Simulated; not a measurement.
# GePt3: symmetry broken, then relaxed

Aim: for GePt3, relax the cell and break the symmetry and see whether a relaxation comes back.

Method: DFT PBE, scalar-relativistic, plane waves, PAW.

### 1 The starting structure

It takes space group C2/m (No. 12, monoclinic). The conventional cell has a = 7.830 Å, b = 7.825 Å, c = 5.588 Å, α = 90.00°, β = 134.36°, γ = 90.00°. Ge (site symmetry m) has 8 Pt at 2.49 to 2.78 Å as nearest neighbours. Around Pt (site symmetry 2) lie 4 Ge at 2.76 to 2.78 Å and 8 Pt at 2.83 to 2.84 Å. Pt (site symmetry m) is surrounded by 2 Ge at 2.49 to 2.50 Å and 8 Pt at 2.83 to 2.84 Å. Around Pt (site symmetry 2) lie 2 Ge at 2.50 Å and 8 Pt at 2.83 to 2.84 Å.

Cell or atoms stand a little off a more symmetric structure (I4/mcm at a tolerance of 0.3 Å), so results at this geometry aren't those of that ideal crystal.

As a file:

```
CELL_PARAMETERS angstrom
3.91510 -3.91238 0.00000
3.91510 3.91238 0.00000
-3.90709 0.00000 3.99541
ATOMIC_POSITIONS crystal
Ge 0.25129 0.25129 0.50012
Ge 0.74871 0.74871 0.49988
Pt 0.25080 0.74920 0.50000
Pt 0.74920 0.25080 0.50000
Pt 0.69280 0.69280 0.00227
Pt 0.30720 0.30720 0.99773
Pt 0.80842 0.19158 0.00000
Pt 0.19158 0.80842 0.00000
```

Source of the structure: the Materials Project (structure only).

### 2 Quick check of gap, pressure and forces

File input.yaml:

```yaml
crystal:
  lattice:
    - [3.9151027335, -3.9123824958, 0.0]
    - [3.9151027335, 3.9123824958, 0.0]
    - [-3.9070935494, 0.0, 3.9954103287]
  atoms:
    - { symbol: Ge, position: [0.25128952, 0.25128952, 0.50011858] }
    - { symbol: Ge, position: [0.74871048, 0.74871048, 0.49988142] }
    - { symbol: Pt, position: [0.25079966, 0.74920034, 0.5] }
    - { symbol: Pt, position: [0.74920034, 0.25079966, 0.5] }
    - { symbol: Pt, position: [0.69280135, 0.69280135, 0.0022675] }
    - { symbol: Pt, position: [0.30719865, 0.30719865, 0.9977325] }
    - { symbol: Pt, position: [0.8084247, 0.1915753, 0.0] }
    - { symbol: Pt, position: [0.1915753, 0.8084247, 0.0] }
basis:
  ecutwfc: 420
kpoints:
  mp_grid: { grid: [4, 4, 4] }
hamiltonian:
  xc: pbe
scf:
  occupations: { method: gaussian, width: 0.1 }
output:
  forces: true
  stress: true
  eigenvalues: true
```

Started as:

```console
$ dft run input.yaml --threads 2 --pin off --max-ram 5120MiB --backend cpu --events-out ev --progress --plain --runs-dir out
```

The log of the run, cut to the lines that bear on the results:

```text
Warning: RAYON_NUM_THREADS=2 ignored (pool sized by the plan → 2); use --threads N
[...]
Pseudopotentials: kind: paw
Pseudopotential: Ge, paw, valence charge 14, recommended cutoff 420 eV (normal), Ge.paw
Pseudopotential: Pt, paw, valence charge 18, recommended cutoff 420 eV (normal), Pt.paw
Functional definition: PBE
[...]
Crystal: 8 atoms, lattice volume = 122.398 Å³
Basis set: ecut = 420 eV, 2429 PW (Γ), exchange–correlation on 80×80×80 points (8 copies of the dense FFT grid, shifted against one another)
Bands: 82, of which v1, the nominal top of the filled ones, is band 68 counted from 1 (67 counted from 0)
Symmetry: 4 space group operations
Space group: C2/m (ITA 12), of the structure as read, at distance tolerance 5.0e-5 Å
[...]
Entropy (-TS):   -0.017957 eV (-2.245 meV/atom)
Fermi energy:    21.036156 eV
[...]
--- Forces (eV/Å), atoms counted from 1 ---
  atom   1  Ge     0.01276197    -0.00000000     0.00354132
  atom   2  Ge    -0.01276197     0.00000000    -0.00354132
  atom   3  Pt     0.00000000    -0.00715799    -0.00000000
  atom   4  Pt    -0.00000000     0.00715799     0.00000000
  atom   5  Pt     0.18477833     0.00000000     0.00579070
  atom   6  Pt    -0.18477833    -0.00000000    -0.00579070
  atom   7  Pt     0.00000000     0.19442867    -0.00000000
  atom   8  Pt    -0.00000000    -0.19442867     0.00000000
[...]
--- Stress (GPa, compression-positive) ---
        4.659147       0.000000      -0.020561
        0.000000       4.717825      -0.000000
       -0.020561      -0.000000       6.422600
  P = ⅓ Tr σ = 5.2665 GPa (52.665 kbar)
--- Band table (eV; the first three rows and the last of 24) ---
[...]
```


Read-out: pressure 5.3 GPa, largest force 0.19 eV/Å, gap on this mesh none (metal). By this gap the next run takes a mesh of 8×8×10.

(Part 1 of 4 ends here.)

Timing: 3 of the runs behind this (PBE single point; inputs of 8 atoms) took 12 s to 1.7 min of wall time each, on 2 threads of Intel Xeon Platinum 8259CL (Skylake/Cascade Lake) or Intel Xeon Platinum 8488C (Sapphire Rapids). The hosts were shared, and the program was a development build.
